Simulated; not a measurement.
# LiHS: structure types compared, part 2 of 2

Aim: relax 2 candidate structures of LiHS by the same steps and rank them by energy.

DFT PBEsol, scalar-relativistic, plane waves, PAW.

### 6 Probe: one point at the start (candidate B)

Contents of input.yaml:

```yaml
crystal:
  lattice:
    - [6.14925, 0.0, 0.0]
    - [0.0, 3.93794, 0.0]
    - [0.0, 0.0, 7.83367]
  atoms:
    - { symbol: Li, position: [0.25018, 0.5005, 0.74856] }
    - { symbol: Li, position: [0.74982, 0.4995, 0.24856] }
    - { symbol: Li, position: [0.74982, 0.5005, 0.74856] }
    - { symbol: Li, position: [0.25018, 0.4995, 0.24856] }
    - { symbol: H, position: [0.0, 0.98587, 0.43394] }
    - { symbol: H, position: [0.0, 0.01413, 0.93394] }
    - { symbol: H, position: [0.5, 0.12447, 0.99964] }
    - { symbol: H, position: [0.5, 0.87553, 0.49964] }
    - { symbol: S, position: [0.5, 0.46666, 0.99982] }
    - { symbol: S, position: [0.5, 0.53334, 0.49982] }
    - { symbol: S, position: [0.0, 0.99758, 0.26209] }
    - { symbol: S, position: [0.0, 0.00242, 0.76209] }
basis:
  ecutwfc: 420
kpoints:
  mp_grid: { grid: [4, 4, 4] }
hamiltonian:
  xc: pbesol
scf:
  occupations: { method: gaussian, width: 0.1 }
  lower_state_search: "off"
output:
  forces: true
  stress: true
  eigenvalues: true
```

On the command line:

```sh
dft run input.yaml --threads 1 --pin off --max-ram 2560MiB --backend cpu --events-out ev --progress --plain --runs-dir out
```

What it wrote (excerpt; [...] marks lines left out):

```text
Warning: RAYON_NUM_THREADS=1 ignored (pool sized by the plan → 1); use --threads N
[...]
Pseudopotentials: kind: paw
Pseudopotential: Li, paw, valence charge 3, recommended cutoff 420 eV (normal), Li.paw
Pseudopotential: H, paw, valence charge 1, recommended cutoff 420 eV (normal), H.paw
Pseudopotential: S, paw, valence charge 6, recommended cutoff 420 eV (normal), S.paw
Functional definition: PBEsol
[...]
Crystal: 12 atoms, lattice volume = 189.695 Å³
Basis set: ecut = 420 eV, 3731 PW (Γ), exchange–correlation on 90×54×108 points (8 copies of the dense FFT grid, shifted against one another)
Bands: 32, of which v1, the nominal top of the filled ones, is band 20 counted from 1 (19 counted from 0)
Symmetry: 4 space group operations
Space group: Pmc21 (ITA 26), of the structure as read, at distance tolerance 5.7e-5 Å
k-points: 27 of 64 (time reversal used)
[...]
SCF iter   7: F=-4423.378099 eV  HF=-4423.378099 eV  |F-HF|=4.22e-9  |Δ(HF+E_count)|=   2.11e-7  Δρ=1.19e-6  dr2=2.96e-9  ethr=2.50e-10  ⟨swp⟩=8.9  Hψ=3446  notcnv=0
[...]
SCF converged after 7 iterations
Free energy (F): -4423.378099 eV
[...]
E sigma→0 (E₀):  -4423.378099 eV
Fermi energy:    2.611765 eV
[...]
--- Forces (eV/Å), atoms counted from 1 ---
  atom   1  Li    -0.01238486     0.01092824     0.00186128
  atom   2  Li     0.01238486    -0.01092824     0.00186128
  atom   3  Li     0.01238486     0.01092824     0.00186128
  atom   4  Li    -0.01238486    -0.01092824     0.00186128
  atom   5  H     -0.00000000     0.01892877     0.33624030
  atom   6  H     -0.00000000    -0.01892877     0.33624030
  atom   7  H      0.00000000    -0.29995782    -0.00184754
  atom   8  H     -0.00000000     0.29995782    -0.00184754
[...]
--- Stress (GPa, compression-positive) ---
       -0.706541       0.000000       0.000000
        0.000000      -0.193037       0.000000
        0.000000       0.000000       0.011629
  P = ⅓ Tr σ = -0.2960 GPa (-2.960 kbar)
--- Band table (eV; the first three rows and the last of 27) ---
[...]
```

Run time: 10 s. Hardware: 1 thread of Arm Neoverse V2, shared host; peak memory 0.4 GiB.

From the probe: pressure -0.3 GPa, largest force 0.34 eV/Å, gap on this mesh 3.36 eV. The gap decides the next run's mesh: 4×6×4 points and a smearing of 0.02 eV.

### 7 Full relaxation (candidate B)

input.yaml: that of step 6 with these lines changed.

```diff
@@ -21,3 +21,3 @@
 kpoints:
-  mp_grid: { grid: [4, 4, 4] }
+  mp_grid: { grid: [4, 6, 4] }
 hamiltonian:
@@ -25,4 +25,3 @@
 scf:
-  occupations: { method: gaussian, width: 0.1 }
-  lower_state_search: "off"
+  occupations: { method: gaussian, width: 0.02 }
 output:
@@ -31 +30,10 @@
   eigenvalues: true
+  write_density: true
+  write_potential: true
+  elf: true
+  volumetric_format: npy
+relax:
+  adjacent_minimum: "off"
+  f_tol: 0.01
+  max_steps: 80
+  cell: { stress_tol: 0.05 }
```

On the command line:

```sh
dft run input.yaml --threads 1 --pin off --max-ram 2560MiB --backend cpu --events-out ev --progress --plain --runs-dir out
```

What it wrote:

```text
Warning: RAYON_NUM_THREADS=1 ignored (pool sized by the plan → 1); use --threads N
[... 8 set-up lines as earlier in the session ...]
Crystal: 12 atoms, lattice volume = 189.695 Å³
Basis set: ecut = 420 eV, 3731 PW (Γ), exchange–correlation on 90×54×108 points (8 copies of the dense FFT grid, shifted against one another)
Bands: 32, of which v1, the nominal top of the filled ones, is band 20 counted from 1 (19 counted from 0)
[... 2 set-up lines as earlier in the session ...]
k-points: 36 of 96 (time reversal used)
[... 11 set-up lines as earlier in the session ...]
SCF iter   1: F=—  HF=-4423.395418 eV  |F-HF|=—  |Δ(HF+E_count)|=         —  Δρ=4.00e-3  dr2=2.80e-2  ethr=1.77e-3  ⟨swp⟩=7.4  Hψ=6210  notcnv=0  defer=16
preconditioner: auto → Resta (q_TF=auto, 2.105 Å⁻¹)  ε∞=2.9  [insulator: Δε(μ)=3.352 eV  Ē_g=11.014 eV  σ=0.020 eV  W_gap=1.00  n_scr=34 (ndim 8)  ℏωp=15.3 eV  f_vac=0.013  D(μ)=0.00/eV (n_scr^D=0)  ε∞_Penn≈2.9]
SCF iter   2: F=—  HF=-4423.386372 eV  |F-HF|=—  |Δ(HF+E_count)|=   9.05e-3  Δρ=1.82e-3  dr2=5.61e-3  ethr=7.00e-5  ⟨swp⟩=3.0  Hψ=2042  notcnv=0  defer=215
SCF iter   3: F=—  HF=-4423.385606 eV  |F-HF|=—  |Δ(HF+E_count)|=   7.65e-4  Δρ=2.99e-4  dr2=1.84e-4  ethr=1.40e-5  ⟨swp⟩=2.9  Hψ=1800  notcnv=0  defer=229
SCF iter   4: F=—  HF=-4423.385689 eV  |F-HF|=—  |Δ(HF+E_count)|=   8.31e-5  Δρ=8.21e-5  dr2=2.08e-5  ethr=4.59e-7  ⟨swp⟩=2.7  Hψ=1500  notcnv=0  defer=229
SCF iter   5: F=—  HF=-4423.385804 eV  |F-HF|=—  |Δ(HF+E_count)|=   1.15e-4  Δρ=2.45e-5  dr2=1.37e-6  ethr=5.20e-8  ⟨swp⟩=2.0  Hψ=1400  notcnv=0  defer=229
SCF iter   6: F=—  HF=-4423.385807 eV  |F-HF|=—  |Δ(HF+E_count)|=   2.50e-6  Δρ=6.58e-6  dr2=1.04e-7  ethr=3.42e-9  ⟨swp⟩=2.0  Hψ=1355  notcnv=0  defer=229
SCF iter   7: F=-4423.385807 eV  HF=-4423.385807 eV  |F-HF|=3.89e-9  |Δ(HF+E_count)|=   2.12e-7  Δρ=1.23e-6  dr2=3.07e-9  ethr=2.50e-10  ⟨swp⟩=14.6  Hψ=8086  notcnv=0
SCF 1 converged in 7 iterations: F = -4423.385807 eV  dr2 = 3.07e-9
relax step   1: F+E_penalty+E_count = -4423.38580704 eV  Δ(F+E_penalty+E_count) = +0.000e0 eV  max|allowed force component| = 3.363e-1 eV/Å  Δτ_max = 0.0000 Å  P = -0.313 GPa  Ω = 189.695 Å³  (7 SCF iters, dr2 threshold 1.00e-7 eV, accepted)
Crystal: 12 atoms, lattice volume = 184.456 Å³
Basis set: ecut = 420 eV, 3629 PW (Γ), exchange–correlation on 90×54×108 points (8 copies of the dense FFT grid, shifted against one another)
[... 2 set-up lines as earlier in the session ...]
iter 1 solved again at ethr=3.19e-5 eV; its pass at ethr=3.10e-3 eV (dr2=1.28e-2 eV) is discarded
SCF iter   1: F=—  HF=-4423.414290 eV  |F-HF|=—  |Δ(HF+E_count)|=         —  Δρ=3.83e-3  dr2=1.35e-2  ethr=3.19e-5  ⟨swp⟩=2.6  Hψ=5983  notcnv=0
preconditioner: auto → Resta (q_TF=auto, 2.115 Å⁻¹)  ε∞=2.9  [insulator: Δε(μ)=3.292 eV  Ē_g=11.083 eV  σ=0.020 eV  W_gap=1.00  n_scr=34 (ndim 8)  ℏωp=15.5 eV  f_vac=0.004  D(μ)=0.00/eV (n_scr^D=0)  ε∞_Penn≈2.9]
SCF iter   2: F=—  HF=-4423.413171 eV  |F-HF|=—  |Δ(HF+E_count)|=   1.12e-3  Δρ=1.94e-3  dr2=3.75e-3  ethr=3.19e-5  ⟨swp⟩=1.8  Hψ=1222  notcnv=0
SCF iter   3: F=—  HF=-4423.413156 eV  |F-HF|=—  |Δ(HF+E_count)|=   1.46e-5  Δρ=2.49e-4  dr2=1.21e-4  ethr=9.37e-6  ⟨swp⟩=2.1  Hψ=1773  notcnv=0
SCF iter   4: F=—  HF=-4423.413286 eV  |F-HF|=—  |Δ(HF+E_count)|=   1.30e-4  Δρ=7.11e-5  dr2=1.45e-5  ethr=3.04e-7  ⟨swp⟩=2.6  Hψ=1744  notcnv=0
SCF iter   5: F=-4423.413299 eV  HF=-4423.413299 eV  |F-HF|=4.96e-7  |Δ(HF+E_count)|=   1.26e-5  Δρ=1.52e-5  dr2=5.73e-7  ethr=3.00e-9  ⟨swp⟩=10.1  Hψ=8833  notcnv=0
SCF 2 converged in 5 iterations: F = -4423.413299 eV  dr2 = 5.73e-7
relax step   2: F+E_penalty+E_count = -4423.41329922 eV  Δ(F+E_penalty+E_count) = -2.749e-2 eV  max|allowed force component| = 1.522e-1 eV/Å  Δτ_max = 0.0724 Å  P = -0.026 GPa  Ω = 184.456 Å³  energy of the carried Pulay correction = +1.351e-3 eV  (5 SCF iters, dr2 threshold 1.20e-6 eV, accepted)
Crystal: 12 atoms, lattice volume = 182.426 Å³
Basis set: ecut = 420 eV, 3589 PW (Γ), exchange–correlation on 90×54×108 points (8 copies of the dense FFT grid, shifted against one another)
iter 1 solved again at ethr=6.05e-6 eV; its pass at ethr=3.10e-3 eV (dr2=2.42e-3 eV) is discarded
SCF iter   1: F=—  HF=-4423.417557 eV  |F-HF|=—  |Δ(HF+E_count)|=         —  Δρ=1.58e-3  dr2=2.62e-3  ethr=6.05e-6  ⟨swp⟩=2.8  Hψ=5525  notcnv=0
preconditioner: auto → Resta (q_TF=auto, 2.119 Å⁻¹)  ε∞=3.0  [insulator: Δε(μ)=3.268 eV  Ē_g=11.105 eV  σ=0.020 eV  W_gap=1.00  n_scr=34 (ndim 8)  ℏωp=15.6 eV  f_vac=0.005  D(μ)=0.00/eV (n_scr^D=0)  ε∞_Penn≈3.0]
SCF iter   2: F=—  HF=-4423.417273 eV  |F-HF|=—  |Δ(HF+E_count)|=   2.83e-4  Δρ=8.31e-4  dr2=7.61e-4  ethr=6.05e-6  ⟨swp⟩=1.0  Hψ=1152  notcnv=0
SCF iter   3: F=—  HF=-4423.417353 eV  |F-HF|=—  |Δ(HF+E_count)|=   7.98e-5  Δρ=7.16e-5  dr2=1.38e-5  ethr=1.90e-6  ⟨swp⟩=2.7  Hψ=1652  notcnv=0
SCF iter   4: F=-4423.417364 eV  HF=-4423.417363 eV  |F-HF|=8.63e-7  |Δ(HF+E_count)|=   9.94e-6  Δρ=2.00e-5  dr2=1.17e-6  ethr=3.00e-9  ⟨swp⟩=12.8  Hψ=9230  notcnv=0
SCF 3 converged in 4 iterations: F = -4423.417364 eV  dr2 = 1.17e-6
  Residual-converged pass: ⟨swp⟩=1.0  Hψ=1297  notcnv=0  max |occ|·‖R‖ = 6.9e-9 eV (tolerance 1.0e-8 eV)  dr2=1.17e-6  dr2_onsite=8.30e-9  max |Δocc| = 0.0e0
relax step   3: F+E_penalty+E_count = -4423.41736404 eV  Δ(F+E_penalty+E_count) = -4.065e-3 eV  max|allowed force component| = 1.341e-2 eV/Å  Δτ_max = 0.0332 Å  P = +0.015 GPa  Ω = 182.426 Å³  energy of the carried Pulay correction = +1.885e-3 eV  (4 SCF iters, dr2 threshold 1.20e-6 eV, accepted)
Crystal: 12 atoms, lattice volume = 182.526 Å³
iter 1 solved again at ethr=8.46e-7 eV; its pass at ethr=3.10e-3 eV (dr2=3.38e-4 eV) is discarded
SCF iter   1: F=—  HF=-4423.417429 eV  |F-HF|=—  |Δ(HF+E_count)|=         —  Δρ=6.82e-4  dr2=3.60e-4  ethr=8.46e-7  ⟨swp⟩=2.3  Hψ=5351  notcnv=0
preconditioner: auto → Resta (q_TF=auto, 2.118 Å⁻¹)  ε∞=3.0  [insulator: Δε(μ)=3.267 eV  Ē_g=11.109 eV  σ=0.020 eV  W_gap=1.00  n_scr=34 (ndim 8)  ℏωp=15.5 eV  f_vac=0.006  D(μ)=0.00/eV (n_scr^D=0)  ε∞_Penn≈3.0]
SCF iter   2: F=—  HF=-4423.417407 eV  |F-HF|=—  |Δ(HF+E_count)|=   2.17e-5  Δρ=3.54e-4  dr2=9.77e-5  ethr=8.46e-7  ⟨swp⟩=1.0  Hψ=1152  notcnv=0
SCF iter   3: F=—  HF=-4423.417450 eV  |F-HF|=—  |Δ(HF+E_count)|=   4.33e-5  Δρ=2.62e-5  dr2=1.58e-6  ethr=2.44e-7  ⟨swp⟩=2.0  Hψ=1248  notcnv=0
SCF iter   4: F=—  HF=-4423.417510 eV  |F-HF|=—  |Δ(HF+E_count)|=   5.94e-5  Δρ=9.10e-6  dr2=2.24e-7  ethr=3.96e-9  ⟨swp⟩=2.0  Hψ=1661  notcnv=0
SCF iter   5: F=—  HF=-4423.417510 eV  |F-HF|=—  |Δ(HF+E_count)|=   1.59e-7  Δρ=2.27e-6  dr2=1.28e-8  ethr=5.61e-10  ⟨swp⟩=2.2  Hψ=1644  notcnv=0
SCF iter   6: F=-4423.417510 eV  HF=-4423.417510 eV  |F-HF|=3.98e-10  |Δ(HF+E_count)|=   9.91e-9  Δρ=5.35e-7  dr2=4.67e-10  ethr=2.81e-11  ⟨swp⟩=8.3  Hψ=5494  notcnv=0
SCF 4 converged in 6 iterations: F = -4423.417510 eV  dr2 = 4.67e-10
relax step   4: F+E_penalty+E_count = -4423.41750968 eV  Δ(F+E_penalty+E_count) = -1.456e-4 eV  max|allowed force component| = 3.522e-3 eV/Å  Δτ_max = 0.0146 Å  P = +0.001 GPa  Ω = 182.526 Å³  energy of the carried Pulay correction = +1.858e-3 eV  (6 SCF iters, dr2 threshold 1.12e-8 eV, accepted)
[... 1 set-up line as earlier in the session ...]
iter 1 solved again at ethr=3.33e-7 eV; its pass at ethr=3.10e-3 eV (dr2=1.33e-4 eV) is discarded
SCF iter   1: F=—  HF=-4423.415820 eV  |F-HF|=—  |Δ(HF+E_count)|=         —  Δρ=5.52e-5  dr2=5.76e-7  ethr=3.33e-7  ⟨swp⟩=3.7  Hψ=9387  notcnv=0
preconditioner: auto → Resta (q_TF=auto, 2.118 Å⁻¹)  ε∞=3.0  [insulator: Δε(μ)=3.267 eV  Ē_g=11.110 eV  σ=0.020 eV  W_gap=1.00  n_scr=34 (ndim 8)  ℏωp=15.5 eV  f_vac=0.006  D(μ)=0.00/eV (n_scr^D=0)  ε∞_Penn≈3.0]
SCF iter   2: F=—  HF=-4423.415868 eV  |F-HF|=—  |Δ(HF+E_count)|=   4.85e-5  Δρ=2.86e-5  dr2=1.46e-7  ethr=1.44e-9  ⟨swp⟩=2.1  Hψ=1762  notcnv=0
SCF iter   3: F=—  HF=-4423.415869 eV  |F-HF|=—  |Δ(HF+E_count)|=   8.06e-7  Δρ=1.29e-6  dr2=1.19e-9  ethr=3.65e-10  ⟨swp⟩=2.2  Hψ=1584  notcnv=0
SCF iter   4: F=-4423.415869 eV  HF=-4423.415869 eV  |F-HF|=7.91e-11  |Δ(HF+E_count)|=  8.54e-10  Δρ=3.66e-7  dr2=9.74e-11  ethr=1.00e-12  ⟨swp⟩=7.9  Hψ=5247  notcnv=0
SCF 5 converged in 4 iterations: F = -4423.415869 eV  dr2 = 9.74e-11
relax step   5: F+E_penalty+E_count = -4423.41586887 eV  Δ(F+E_penalty+E_count) = +1.641e-3 eV  max|allowed force component| = 3.523e-3 eV/Å  Δτ_max = 0.0000 Å  P = -0.006 GPa  Ω = 182.526 Å³  stress off target by 8.27e-3 GPa  SCF on the basis re-selected at this cell (its energy is not comparable with the rows above)  (4 SCF iters)
basis re-selected at this cell: Δ(F+E_penalty+E_count) = +1.641e-3 eV, ΔP = -0.006 GPa vs the last step (what re-selecting the basis moved, of the pressure what is left beyond the Pulay correction that the steps carried, after the strain that the cell walked since its last selection, with what the two solves' SCF thresholds leave and, on support functions, any second-order correction that the steps lacked; it is no measure of the basis error at this ecutwfc). This SCF's stress stands 8.27e-3 GPa from its target on what of the cell is left free (relax.cell.stress_tol is 5.00e-2 GPa) and its largest allowed force component is 3.52e-3 eV/Å (relax.f_tol is 1.00e-2 eV/Å): within both
SCF converged after 4 iterations
Free energy (F): -4423.415869 eV
Harris-Foulkes:  -4423.415869 eV  (|F-HF|=7.91e-11)
Internal energy: -4423.415869 eV  (E = F + TS)
E sigma→0 (E₀):  -4423.415869 eV
Fermi energy:    2.814464 eV
--- Per-component energies (eV) ---
  E_band       = -447.794422
  E_kinetic    = 568.815728
  E_local      = -1229.343238  (includes V_loc(G=0)·N_el)
  E_nonlocal   = -11.795172
  E_hartree    = 372.386885
  E_xc         = -462.510339
  E_vxc        = -450.702634  (∫ρ·V_xc dr)
  E_paw        = -2417.494415  (= ΣΔE_a)
  E_vpaw       = -69.538518  (= ΣTr[D̂ρ^β])
  E_aug_tail   = -0.004376  (compensation charges beyond the density's cutoff)
  E_ewald      = -1243.718738
  E_core_change = 0.247797  (= ΣΔE_core)
  E_smearing   = -0.000000  (= −TS)
  E_closure    = -0.000000  (closes the sum)
  Σ components = -4423.415869   (vs F -4423.415869, Δ=0.00e0)
--- Forces (eV/Å), atoms counted from 1 ---
  atom   1  Li    -0.00352302    -0.00071817     0.00025176
  atom   2  Li     0.00352302     0.00071817     0.00025176
  atom   3  Li     0.00352302    -0.00071817     0.00025176
  atom   4  Li    -0.00352302     0.00071817     0.00025176
  atom   5  H      0.00000000    -0.00127874    -0.00041945
  atom   6  H     -0.00000000     0.00127874    -0.00041945
  atom   7  H      0.00000000     0.00018547     0.00150637
  atom   8  H      0.00000000    -0.00018547     0.00150637
  atom   9  S     -0.00000000    -0.00072995    -0.00198444
  atom  10  S      0.00000000     0.00072995    -0.00198444
  atom  11  S      0.00000000     0.00113255     0.00039794
  atom  12  S      0.00000000    -0.00113255     0.00039794
  max |Σ_I F_I| component: 7.88e-6 eV/Å
--- Stress (GPa, compression-positive) ---
       -0.003040       0.000000       0.000000
        0.000000      -0.005656       0.000000
        0.000000       0.000000      -0.008272
  P = ⅓ Tr σ = -0.0057 GPa (-0.057 kbar)
--- Band table (eV; the first three rows and the last of 36) ---
  k-point 0: bands = ["-42.3008", "-42.3003", "-42.2933", "-42.2928", "-11.1135", "-10.7422", "-10.6573", "-10.4364", "-4.0168", "-1.8657", "-1.8007", "-1.7632", "-1.2706", "-1.0828", "-0.2584", "0.2839", "0.5392", "0.5739", "0.7982", "1.1808", "4.4481", "4.7672", "5.0776", "6.2787", "6.4175", "7.1166", "8.1386", "8.5993", "8.9421", "9.0632", "9.1286", "9.6256"]
  k-point 1: bands = ["-42.3007", "-42.3003", "-42.2932", "-42.2929", "-11.0629", "-10.8002", "-10.6283", "-10.4732", "-3.7594", "-2.2727", "-1.8085", "-1.7747", "-1.0435", "-1.0087", "-0.4865", "0.2101", "0.5252", "0.6022", "0.7533", "1.0987", "4.7080", "5.0304", "5.2043", "6.4602", "6.7929", "6.8385", "8.0859", "8.5920", "8.7696", "8.9182", "9.2016", "9.9581"]
  k-point 2: bands = ["-42.3005", "-42.3005", "-42.2930", "-42.2930", "-10.9354", "-10.9354", "-10.5544", "-10.5544", "-3.0826", "-3.0826", "-1.7984", "-1.7984", "-0.7965", "-0.7965", "-0.4692", "-0.4692", "0.6737", "0.6737", "0.8636", "0.8636", "4.9075", "4.9075", "6.1770", "6.1770", "7.2378", "7.2378", "7.8050", "7.8050", "8.6851", "8.6851", "9.5126", "9.5126"]
  k-point 35: bands = ["-42.2964", "-42.2964", "-42.2963", "-42.2963", "-10.5115", "-10.5115", "-10.3816", "-10.3816", "-3.9604", "-3.9604", "-2.8434", "-2.8434", "-1.2429", "-1.2429", "-0.1369", "-0.1369", "0.1083", "0.1083", "0.4121", "0.4121", "7.0094", "7.0094", "7.3431", "7.3431", "7.4130", "7.4130", "7.8058", "7.8058", "8.3030", "8.3030", "9.7569", "9.7569"]
--- Relaxed structure (4 steps of the walk, 4 accepted, 1 SCFs on fresh bases) ---
  F+E_penalty+E_count = -4423.41586887 eV   max|allowed force component| = 3.523e-3 eV/Å   (the final SCF, on the basis selected at the relaxed cell)
  cell:  # Å, volume = 182.5264 Å³
    - [6.107818129611292, 6.212379181182415e-18, 6.842395814976901e-18]
    - [3.978367520062688e-18, 3.8662721020764117, -3.464868172993992e-33]
    - [8.716684282458853e-18, -6.892597109335805e-33, 7.729425181485714]
  atoms:
    - { symbol: Li, position: [0.2501546032808055, 0.4986004813279873, 0.7474367895860102] }
    - { symbol: Li, position: [0.7498453967191944, 0.5013995186720126, 0.24743678958601034] }
    - { symbol: Li, position: [0.7498453967191944, 0.4986004813279873, 0.7474367895860102] }
    - { symbol: Li, position: [0.2501546032808055, 0.5013995186720126, 0.24743678958601034] }
    - { symbol: H, position: [-7.489219654364897e-19, 0.9983822133550175, 0.4381605102297264] }
    - { symbol: H, position: [1.4067095087286712e-19, 0.0016177866449823479, 0.9381605102297264] }
    - { symbol: H, position: [0.5, 0.11300264202916699, 0.9990700820801109] }
    - { symbol: H, position: [0.5, 0.8869973579708331, 0.49907008208011094] }
    - { symbol: S, position: [0.5, 0.46499669965924206, 0.9984368040376767] }
    - { symbol: S, position: [0.5, 0.5350033003407579, 0.4984368040376767] }
    - { symbol: S, position: [-1.589756085005087e-19, 1.0019344121598925, 0.26206902448046515] }
    - { symbol: S, position: [1.506142380136021e-19, -0.0019344121598925703, 0.7620690244804651] }
```

Wall time 90 s (1 thread of Arm Neoverse V2, shared host); peak memory 0.47 GiB.

Step by step:

| step | energy from step 1 (eV/cell) | largest force component (eV/Å) | pressure (GPa) | volume (Å³) |
| --- | --- | --- | --- | --- |
| 1 | 0.0000 | 0.3363 | -0.31 | 189.70 |
| 2 | -0.0275 | 0.1522 | -0.03 | 184.46 |
| 3 | -0.0316 | 0.0134 | 0.02 | 182.43 |
| 4 | -0.0317 | 0.0035 | 0.00 | 182.53 |
| 5 | -0.0301 | 0.0035 | -0.01 | 182.53 |

Step 1 is the start. Step 5 repeats the geometry before it on a plane-wave basis chosen anew for that cell, so its energy need not be comparable with the rows above.

|  | before | after | change |
| --- | --- | --- | --- |
| a (Å) | 6.149 | 6.108 | -0.7 % |
| b (Å) | 3.938 | 3.866 | -1.8 % |
| c (Å) | 7.834 | 7.729 | -1.3 % |
| volume (Å³/atom) | 15.81 | 15.21 | -3.8 % |
| shortest distance (Å) | 1.347 | 1.361 | +1.0 % |
| space group (0.01 Å) | Pmc2_1 | Pmc2_1 | same |

Forces and stress were held to the start's 4 operations: a distortion of lower symmetry was not tested.

Density in a lattice plane of the grid's cell (edges 6.11 and 7.73 Å, at 0.499 of the third edge), which holds Li and S.

Values in e/Å³, 12 rows by 10 columns:
```
0.02 0.02 0.04 0.18 0.76 1.14 0.76 0.18 0.04 0.02
0.05 0.04 0.13 0.18 0.18 0.25 0.18 0.18 0.13 0.04
0.07 0.07 4.12 4.31 0.07 0.07 0.07 4.31 4.12 0.07
0.04 0.04 0.11 0.15 0.17 0.23 0.17 0.15 0.11 0.04
0.01 0.02 0.04 0.18 0.73 1.10 0.73 0.18 0.04 0.02
0.01 0.01 0.04 0.28 1.13 0.34 1.13 0.28 0.04 0.01
0.02 0.02 0.04 0.18 0.76 1.13 0.76 0.18 0.04 0.02
0.05 0.04 0.08 0.13 0.17 0.24 0.17 0.13 0.08 0.04
0.07 0.07 4.10 4.30 0.07 0.07 0.07 4.30 4.10 0.07
0.04 0.04 0.18 0.23 0.17 0.24 0.17 0.23 0.18 0.04
0.01 0.02 0.04 0.18 0.73 1.12 0.73 0.18 0.04 0.02
0.01 0.01 0.05 0.28 1.13 0.24 1.13 0.28 0.05 0.01
```
Columns run along the first of these edges and rows up along the second, over one cell in 10 and 12 even steps from the bottom left corner. Atoms in the plane (fractional): Li at (0.25, 0.75), Li at (0.75, 0.25), Li at (0.75, 0.75), Li at (0.25, 0.25), S at (0.50, 1.00), S at (0.50, 0.50).

ELF in the same plane.

Ten even steps from '0' (0.00) to '9' (0.98):
```
000037997579973000
000015899999851000
000000278887200000
100176114441167100
000499500100599400
000187104440178100
000000278887200000
000015899999851000
000048997579984000
000158994049985100
000047997579974000
000015899999851000
000000278887200000
100176114541167100
000499500100599400
000187113431178100
000000278887200000
000015899999851000
000047998689974000
000158984048985100
```
Columns run along the first of these edges and rows up along the second, over one cell in 18 and 20 even steps from the bottom left corner. Atoms in the plane (fractional): Li at (0.25, 0.75), Li at (0.75, 0.25), Li at (0.75, 0.75), Li at (0.25, 0.25), S at (0.50, 1.00), S at (0.50, 0.50).

Both are smooth fields of the valence electrons: close to the nuclei they are not physical.

Maxima of ELF outside the ion cores: 1.00 at H; 0.92 beside S, off the lines to its neighbours, 0.9 Å from S; 0.92 on the S–Li line, 0.9 Å from S.

### 8 Ranking

This closing draws on all 2 parts.

Formation energies count from the elements, computed with the same settings in runs not shown here.

```
candidate                                                 start  space group at the end  atoms  volume (Å³/atom)  energy above the lowest (meV/atom)  gap on the mesh (eV)  formation energy (eV/atom)
        B  structure reported for this formula (Pmc2_1, No. 26)                  Pmc2_1     12             15.21                                 0.0                  3.27                      -0.785
        A    structure reported for this formula (Ama2, No. 40)                    Ama2      6             15.22                                 0.1                  3.23                      -0.785
```

**Reading.** B and A end within 0.1 meV/atom of each other, too close to rank at this accuracy. Other structures, not tried here, may lie lower. With -0.79 eV/atom the lowest lies under the elements, which doesn't yet make it stable against other compounds of them.

The gaps are Kohn-Sham values of a semilocal functional, not quasiparticle or optical gaps. Such gaps usually fall short of the measured ones.
